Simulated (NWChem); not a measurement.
**B3LYP/6-31G(d) (Cartesian functions) run of BrF (bromine fluoride)**

Aim: energy and forces of BrF (bromine fluoride). 

The calculation is run with NWChem 7.3.0.

5 further runs of the same task are left out: 3 that didn't finish, 2 set aside as unsound or not needed. Runs told in other sessions of the task aren't counted.

**1. The system as given**

BrF has 2 atoms, charge 0, and is taken as a singlet. As SMILES, `FBr`. The coordinates come from a PBE0-D4/def2-TZVP relaxation.

Bond lengths: F1–Br2 1.754 Å.

**2. Energy and gradient at B3LYP/6-31G(d) (Cartesian functions)**

input.nw reads:

```
start input
title "BrF B3LYP"
memory stack 880 mb heap 220 mb global 1100 mb

geometry noautosym nocenter noautoz
F        0.000000       0.000000       0.023210
Br       0.000000       0.000000       1.776730
end

basis cartesian
* library 6-31G*
end

dft
xc b3lyp
grid xfine
convergence energy 1e-08
maxiter 100
mulliken
print medium
end

task dft gradient
```

Command:

```
$ nwchem input.nw > input.out
```

**Question.** What will come out? Wanted: total energy; dipole moment; HOMO energy; LUMO energy; HOMO–LUMO gap; largest force on an atom.

**Answer.** As computed:

At B3LYP/6-31G* (Cartesian functions):

| quantity | value |
| --- | --- |
| total energy | -2673.64844 Eh |
| dipole moment | 1.33 D |
| HOMO energy | -8.29 eV |
| LUMO energy | -3.30 eV |
| HOMO–LUMO gap | 4.99 eV |
| largest force on an atom | 1.035 eV/Å |

The largest force is 1.04 eV/Å: the shape isn't a stationary point for this species at this level. The measured dipole moment is 1.42 D (NIST CCCBDB); the computed value is 0.09 D (6 %) too low.

**Sources of the measured values.**

NIST CCCBDB quotes, for the gas: dipole moment 1.42 D.

Run time: the NWChem run behind this (2 atoms in its input) needed 9 s (wall time) on one thread of Intel Xeon Platinum 8375C (Ice Lake). The host was shared with other jobs, which can slow a run.
